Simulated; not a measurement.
# CrRe3: single points about a listed cell

A set of self-consistent runs on CrRe3 under swapped elements, other functionals, to map its energy surface near the listed cell.

Method: DFT PBEsol, scalar-relativistic, plane waves, PAW.

2 further runs of the same task are left out: 1 for a known fault of the program, 1 set aside as unsound or not needed.

**1. The starting structure**

It takes space group Pm-3m (No. 221, cubic). The conventional cell has a = 3.864 Å, b = 3.864 Å, c = 3.864 Å, α = 90.00°, β = 90.00°, γ = 90.00°. Cr (site symmetry m-3m) has 12 Re at 2.73 Å as nearest neighbours. Re (site symmetry 4/mmm) has 4 Cr at 2.73 Å and 8 Re at 2.73 Å as nearest neighbours.

Coordinates:

```
Cr Re
1.0
     3.86355    0.00000    0.00000
     0.00000    3.86355    0.00000
     0.00000    0.00000    3.86355
Cr Re
1 3
Direct
  0.00000 0.00000 0.00000
  0.00000 0.50000 0.50000
  0.50000 0.00000 0.50000
  0.50000 0.50000 0.00000
```

The structure comes from the Materials Project (structure only).

**2. Functional and cell changed: r2SCAN**

Against the listed cell: strain xx, yy, zz, yz, xz, xy = +2.7, +2.7, +2.7, +0.0, +0.0, +0.0 %.

input.yaml

```yaml
crystal:
  lattice:
    - [3.9686365056, 0.0, 0.0]
    - [0.0, 3.9686365056, 0.0]
    - [0.0, 0.0, 3.9686365056]
  atoms:
    - { symbol: Cr, position: [0.0, 0.0, 0.0], spin: 3.0 }
    - { symbol: Re, position: [0.0, 0.5, 0.5] }
    - { symbol: Re, position: [0.5, 0.0, 0.5] }
    - { symbol: Re, position: [0.5, 0.5, 0.0] }
basis:
  ecutwfc: 500
kpoints:
  mp_grid: { grid: [12, 12, 12] }
hamiltonian:
  xc: r2scan
scf:
  occupations: { method: gaussian, width: 0.1 }
output:
  forces: true
  stress: true
  eigenvalues: true
  populations: true
magnetization:
  spin_polarized: true
```

On the command line:

```
$ dft run input.yaml --threads 1 --pin off --max-ram 2560MiB --backend cpu --events-out ev --progress --plain --runs-dir out
```

The program printed:

```text
Warning: RAYON_NUM_THREADS=1 ignored (pool sized by the plan → 1); use --threads N
Engine: dft, x86_64-unknown-linux-gnu
Pseudopotentials: kind: paw
Pseudopotential: Cr, paw, valence charge 14, recommended cutoff 500 eV (meta_gga), Cr.paw
Pseudopotential: Re, paw, valence charge 15, recommended cutoff 500 eV (meta_gga), Re.paw
Functional definition: r2SCAN
  parameter k0 = 0.174
  parameter k1 = 0.065
  parameter a1 = 4.9479
  exchange = r2scan_x(k0 = k0, k1 = k1, a1 = a1)
  correlation = r2scan_c
Crystal: 4 atoms, lattice volume = 62.506 Å³
Basis set: ecut = 500 eV, 1575 PW (Γ), exchange–correlation on 120×120×120 points (64 copies of the dense FFT grid, shifted against one another)
Bands: 38, of which v1, the nominal top of the filled ones, is band 30 counted from 1 (29 counted from 0)
Symmetry: 48 space group operations
Space group: Pm-3m (ITA 221), of the structure as read, at distance tolerance 4.0e-5 Å
Magnetic group: BNS 221.92 (UNI 1594), of the structure as read, at distance tolerance 4.0e-5 Å
k-points: 84 of 1728
Non-local potential: Cr, projectors of the file, l = 0: 3, l = 1: 2, l = 2: 3, l = 3: 1
Non-local potential: Re, projectors of the file, l = 0: 3, l = 1: 2, l = 2: 2, l = 3: 1
PAW form: soft (Blöchl's): semilocal exchange-correlation on the pseudo side does not see the compensation charge
PAW frozen core: Cr, regenerated for the run's functional (the file was generated under x = pbe(κ = 0.804, μ = 0.2195149727645171), c = pbe(β = 0.06672455060314922))
PAW frozen core: Re, regenerated for the run's functional (the file was generated under x = pbe(κ = 0.804, μ = 0.2195149727645171), c = pbe(β = 0.06672455060314922))
PAW one-centre angular grid: Cr, 590 points (default); XC on 160 Gauss nodes
PAW one-centre angular grid: Re, 590 points (default); XC on 160 Gauss nodes
Initial density: superposition of atomic densities (chi_scale 0.1, normalization cell)
Starting moments: Σ|m| = 3 μB on 1 of 4 sites
Initial wavefunctions: pseudopotential atomic-orbital guess
Functional: x = r2scan, c = r2scan; τ floored in thin density (d = 2e-4 eV/Å³)
SCF iter   1: F=—  HF=-36024.793022 eV  |F-HF|=—  |Δ(HF+E_count)|=         —  Δρ=8.07e-2 (↑8.07e-2 ↓4.41e-2)  dr2=1.08e1  dr2_τ=7.64e-2  dr2_m=2.47e-1  M=2.073 μB ∫|m|=2.764 μB  β_m=0.97  ethr=3.10e-3  ⟨swp⟩=5.2  Hψ=20906  notcnv=0
Mixer restart at iter 1: flushing history
preconditioner: auto → Kerker (q_TF=auto, 2.702 Å⁻¹)  [metal: Δε(μ)=0.005 eV  Ē_g=5.552 eV  σ=0.100 eV  W_gap=0.03  n_scr=18 (ndim 8)  ℏωp=24.4 eV  f_vac=0.000  D(μ)=4.21/eV (n_scr^D=32)]
spin=Collinear: Kerker preconditioning applied to the charge; magnetization (m = ρ↑ − ρ↓) channel mixes plain (no charge-response kernel on spin).
SCF iter   2: F=—  HF=-36024.128585 eV  |F-HF|=—  |Δ(HF+E_count)|=   6.64e-1  Δρ=3.65e-2 (↑2.72e-2 ↓3.65e-2)  dr2=2.97e0  dr2_τ=1.24e-2  dr2_m=3.21e-2  M=1.917 μB ∫|m|=2.986 μB  β_m=1.00  ethr=3.10e-3  ⟨swp⟩=2.6  Hψ=13371  notcnv=0  defer=366  κ⁻¹=1.0e0(r=1)
SCF iter   3: F=—  HF=-36023.846747 eV  |F-HF|=—  |Δ(HF+E_count)|=   2.82e-1  Δρ=1.55e-2 (↑1.55e-2 ↓1.50e-2)  dr2=4.12e-1  dr2_τ=6.99e-3  dr2_m=2.67e-3  M=1.828 μB ∫|m|=3.177 μB  β_m=1.00  ethr=3.10e-3  ⟨swp⟩=2.7  Hψ=11562  notcnv=0  defer=371  κ⁻¹=5.7e-2(r=2)
SCF iter   4: F=—  HF=-36023.800837 eV  |F-HF|=—  |Δ(HF+E_count)|=   4.59e-2  Δρ=1.02e-2 (↑9.93e-3 ↓1.02e-2)  dr2=1.67e-1  dr2_τ=3.75e-3  dr2_m=3.17e-4  M=1.813 μB ∫|m|=3.194 μB  β_m=1.00  ethr=6.98e-4  ⟨swp⟩=2.2  Hψ=8768  notcnv=0  defer=369  κ⁻¹=7.1e-3(r=3)
SCF iter   5: F=—  HF=-36023.846863 eV  |F-HF|=—  |Δ(HF+E_count)|=         —  Δρ=6.02e-3 (↑6.02e-3 ↓2.02e-3)  dr2=2.19e-2  dr2_τ=3.91e-4  dr2_m=6.09e-3  M=1.873 μB ∫|m|=3.308 μB  β_m=1.00  ethr=2.84e-4  ⟨swp⟩=2.0  Hψ=11902  notcnv=0  defer=369
Mixer restart at iter 5: flushing history
SCF iter   6: F=—  HF=-36023.851791 eV  |F-HF|=—  |Δ(HF+E_count)|=   4.93e-3  Δρ=4.04e-3 (↑4.04e-3 ↓1.64e-3)  dr2=1.84e-2  dr2_τ=2.20e-4  dr2_m=1.34e-3  M=1.908 μB ∫|m|=3.365 μB  β_m=1.00  ethr=3.72e-5  ⟨swp⟩=1.3  Hψ=6612  notcnv=0  defer=355  κ⁻¹=1.0e0(r=1)
SCF iter   7: F=—  HF=-36023.852419 eV  |F-HF|=—  |Δ(HF+E_count)|=   6.28e-4  Δρ=1.92e-3 (↑8.09e-4 ↓1.92e-3)  dr2=3.62e-3  dr2_τ=5.28e-5  dr2_m=5.95e-4  M=1.931 μB ∫|m|=3.430 μB  β_m=1.00  ethr=3.12e-5  ⟨swp⟩=2.0  Hψ=8375  notcnv=0  defer=353  κ⁻¹=6.4e-2(r=2)
SCF iter   8: F=—  HF=-36023.853842 eV  |F-HF|=—  |Δ(HF+E_count)|=   1.42e-3  Δρ=5.98e-4 (↑5.98e-4 ↓5.58e-4)  dr2=6.29e-4  dr2_τ=1.24e-5  dr2_m=1.16e-5  M=1.894 μB ∫|m|=3.391 μB  β_m=1.00  ethr=6.14e-6  ⟨swp⟩=2.3  Hψ=9351  notcnv=0  defer=348  κ⁻¹=4.3e-3(r=3)
SCF iter   9: F=—  HF=-36023.853499 eV  |F-HF|=—  |Δ(HF+E_count)|=   3.43e-4  Δρ=4.84e-4 (↑4.84e-4 ↓2.52e-4)  dr2=1.57e-4  dr2_τ=4.74e-6  dr2_m=1.87e-5  M=1.892 μB ∫|m|=3.394 μB  β_m=1.00  ethr=1.07e-6  ⟨swp⟩=2.0  Hψ=10822  notcnv=0  defer=348  κ⁻¹=1.4e-3(r=4)
SCF iter  10: F=—  HF=-36023.853858 eV  |F-HF|=—  |Δ(HF+E_count)|=   3.59e-4  Δρ=1.41e-4 (↑8.93e-5 ↓1.41e-4)  dr2=3.06e-5  dr2_τ=3.32e-7  dr2_m=1.20e-6  M=1.892 μB ∫|m|=3.387 μB  β_m=1.00  ethr=2.65e-7  ⟨swp⟩=2.0  Hψ=10051  notcnv=0  defer=349  κ⁻¹=1.8e-4(r=5)
SCF iter  11: F=—  HF=-36023.853872 eV  |F-HF|=—  |Δ(HF+E_count)|=   1.44e-5  Δρ=1.15e-4 (↑1.15e-4 ↓5.95e-5)  dr2=1.49e-5  dr2_τ=2.04e-7  dr2_m=1.79e-6  M=1.894 μB ∫|m|=3.392 μB  β_m=1.00  ethr=5.18e-8  ⟨swp⟩=2.0  Hψ=9994  notcnv=0  defer=348  κ⁻¹=3.4e-5(r=6)
SCF iter  12: F=—  HF=-36023.853875 eV  |F-HF|=—  |Δ(HF+E_count)|=   2.19e-6  Δρ=6.95e-5 (↑5.11e-5 ↓6.95e-5)  dr2=4.51e-6  dr2_τ=1.09e-7  dr2_m=2.80e-7  M=1.894 μB ∫|m|=3.393 μB  β_m=1.00  ethr=2.52e-8  ⟨swp⟩=2.0  Hψ=8665  notcnv=0  defer=348  κ⁻¹=1.5e-5(r=7)
SCF iter  13: F=—  HF=-36023.853885 eV  |F-HF|=—  |Δ(HF+E_count)|=   1.02e-5  Δρ=2.47e-5 (↑1.45e-5 ↓2.47e-5)  dr2=4.51e-7  dr2_τ=1.15e-8  dr2_m=9.79e-8  M=1.892 μB ∫|m|=3.392 μB  β_m=1.00  ethr=7.64e-9  ⟨swp⟩=2.0  Hψ=10834  notcnv=0  defer=348  κ⁻¹=2.4e-6(r=8)
SCF iter  14: F=—  HF=-36023.853885 eV  |F-HF|=—  |Δ(HF+E_count)|=   2.29e-7  Δρ=1.23e-5 (↑8.96e-6 ↓1.23e-5)  dr2=1.28e-7  dr2_τ=3.12e-9  dr2_m=3.50e-8  M=1.892 μB ∫|m|=3.392 μB  β_m=1.00  ethr=7.65e-10  ⟨swp⟩=2.0  Hψ=9755  notcnv=0  defer=348  κ⁻¹=1.3e-6(r=8)
SCF iter  15: F=—  HF=-36023.853885 eV  |F-HF|=—  |Δ(HF+E_count)|=   4.91e-8  Δρ=1.44e-5 (↑1.44e-5 ↓3.40e-6)  dr2=1.59e-7  dr2_τ=2.38e-9  dr2_m=2.93e-8  M=1.892 μB ∫|m|=3.391 μB  β_m=1.00  ethr=2.17e-10  ⟨swp⟩=2.0  Hψ=9773  notcnv=0  defer=348  κ⁻¹=3.8e-6(r=8)
SCF iter  16: F=—  HF=-36023.853885 eV  |F-HF|=—  |Δ(HF+E_count)|=   1.94e-7  Δρ=2.64e-6 (↑2.64e-6 ↓2.47e-6)  dr2=1.52e-8  dr2_τ=1.50e-10  dr2_m=4.85e-10  M=1.892 μB ∫|m|=3.392 μB  β_m=1.00  ethr=2.17e-10  ⟨swp⟩=2.0  Hψ=8619  notcnv=0  defer=348  κ⁻¹=1.9e-6(r=8)
SCF iter  17: F=-36023.853885 eV  HF=-36023.853885 eV  |F-HF|=3.76e-8  |Δ(HF+E_count)|=   6.86e-9  Δρ=6.51e-6 (↑6.51e-6 ↓1.67e-6)  dr2=5.01e-8  dr2_τ=4.59e-10  dr2_m=4.52e-9  M=1.892 μB ∫|m|=3.392 μB  ethr=2.57e-11  ⟨swp⟩=6.3  Hψ=22265  notcnv=0
SCF 1 converged in 17 iterations: F = -36023.853885 eV  dr2 = 5.01e-8
this state was not tested for a lower state beside it, because the mixer in use, unlike msr1, does not test its closes by its own steps (another_mixer; see scf.mixing.algorithm and scf.lower_state_search)
SCF converged after 17 iterations
Magnetization: 1.8923 μB (30.4462 up, 28.5538 down)
Absolute magnetization: 3.3917 μB (∫|ρ↑−ρ↓|, with the PAW one-centre terms)
Spin contamination: 0.5756 ħ² per cell (⟨S²⟩ above its minimum at these occupations)
Per-site moments (μB) at R_I (Å): [(2.491284366179962, 1.1575780363843757), (-0.22192193756213258, 1.1575780363843757), (-0.22192193756213255, 1.1575780363843757), (-0.2219219375621325, 1.1575780363843757)]
Free energy (F): -36023.853885 eV
Harris-Foulkes:  -36023.853885 eV  (|F-HF|=3.76e-8)
Internal energy: -36023.833352 eV  (E = F + TS)
E sigma→0 (E₀):  -36023.843618 eV
Entropy (-TS):   -0.020534 eV (-5.133 meV/atom)
Fermi energy:    20.123885 eV
--- Per-component energies (eV) ---
  E_band       = -572.362979
  E_kinetic    = 1949.942769
  E_local      = -3865.562022  (includes V_loc(G=0)·N_el)
  E_nonlocal   = 230.735019
  E_hartree    = 1466.333713
  E_xc         = -1291.186587
  E_vxc        = -1212.359182  (∫ρ·V_xc dr)
  E_paw        = -27270.806657  (= ΣΔE_a)
  E_vpaw       = -673.483303  (= ΣTr[D̂ρ^β])
  E_aug_tail   = 0.000112  (compensation charges beyond the density's cutoff)
  E_vtau       = 65.690784  (kinetic-family band-sum trace: ∫τ·v_τ [+ j·A + Jᵃ·Aᵃ] dr)
  E_ewald      = -7241.604760
  E_core_change = -1.684939  (= ΣΔE_core)
  E_smearing   = -0.020534  (= −TS)
  E_closure    = 0.000000  (closes the sum)
  Σ components = -36023.853885   (vs F -36023.853885, Δ=0.00e0)
--- Forces (eV/Å), atoms counted from 1 ---
  atom   1  Cr    -0.00000000     0.00000000     0.00000000
  atom   2  Re     0.00000000     0.00000000    -0.00000000
  atom   3  Re     0.00000000    -0.00000000     0.00000000
  atom   4  Re     0.00000000    -0.00000000     0.00000000
  max |Σ_I F_I| component: 1.16e-28 eV/Å
--- Stress (GPa, compression-positive) ---
      -23.571372      -0.000000       0.000000
        0.000000     -23.571372      -0.000000
        0.000000       0.000000     -23.571372
  P = ⅓ Tr σ = -23.5714 GPa (-235.714 kbar)
--- Band table (eV; the first three rows and the last of 168) ---
  k-point 0 ↑: bands = ["-61.7546", "-61.6546", "-61.6546", "-55.4085", "-25.5527", "-25.5527", "-25.5527", "-23.2619", "-23.2619", "-23.2619", "-22.8125", "-22.8125", "-22.8125", "-22.5619", "-22.5619", "-22.5619", "10.5954", "13.9490", "14.5942", "14.5942", "15.1170", "15.1170", "15.1170", "18.5964", "18.5964", "18.5964", "20.5077", "20.5077", "22.5387", "22.5387", "22.5387", "22.5566", "22.5566", "22.5566", "22.9771", "22.9771", "24.0198", "24.5782"]
  k-point 1 ↑: bands = ["-61.7530", "-61.6561", "-61.6546", "-55.4085", "-25.5521", "-25.5521", "-25.5519", "-23.2557", "-23.2557", "-23.2519", "-22.8146", "-22.8146", "-22.8133", "-22.5757", "-22.5672", "-22.5672", "10.6952", "14.0193", "14.6263", "14.6778", "15.1598", "15.1812", "15.1812", "18.5232", "18.6431", "18.6431", "20.4300", "20.5213", "21.6745", "21.6745", "22.2217", "22.5278", "22.8467", "22.9491", "23.0253", "23.0253", "23.8788", "24.5787"]
  k-point 2 ↑: bands = ["-61.7486", "-61.6605", "-61.6546", "-55.4085", "-25.5507", "-25.5507", "-25.5500", "-23.2381", "-23.2381", "-23.2221", "-22.8212", "-22.8212", "-22.8157", "-22.6159", "-22.5817", "-22.5817", "10.9889", "14.2155", "14.7134", "14.9202", "15.2864", "15.3724", "15.3724", "18.3143", "18.7825", "18.7825", "20.1999", "20.5598", "20.7259", "20.7259", "21.4535", "22.4107", "22.5001", "22.8326", "22.8326", "22.8433", "23.5022", "24.5800"]
  k-point 83 ↓: bands = ["-61.8235", "-61.8235", "-61.8235", "-52.1375", "-23.6845", "-23.4512", "-23.4512", "-23.4512", "-22.7782", "-22.7782", "-22.7782", "-22.7678", "-22.7678", "-22.2054", "-22.2054", "-22.2054", "14.2156", "14.2156", "14.2156", "14.3496", "18.2358", "18.2358", "18.2358", "19.1131", "19.1131", "19.1131", "20.0531", "20.0531", "20.2561", "20.2561", "20.2561", "20.2689", "23.7753", "23.7753", "23.7753", "23.8191", "23.8191", "23.8191"]
--- Löwdin populations: 4 sites ---
  site symbol       q [e]    m [muB]
     0     Cr     13.7883     2.6940
     1     Re     14.8455    -0.2755
     2     Re     14.8455    -0.2755
     3     Re     14.8455    -0.2755
  spilling = 0.011446 (of n_electrons = 59.000000)
```

Run time: 38 s. Hardware: 1 thread of an x86-64 CPU, shared host; peak memory 0.79 GiB.

By site:

```
atom  moment in the atom's sphere (μB)  Löwdin electrons
 Cr1                              2.49             13.79
 Re2                             -0.22             14.85
 Re3                             -0.22             14.85
 Re4                             -0.22             14.85
```

The Löwdin counts miss 0.68 of the 59 electrons, which the atomic orbitals do not span, so they are no charges.

[end of part 1 of 3]
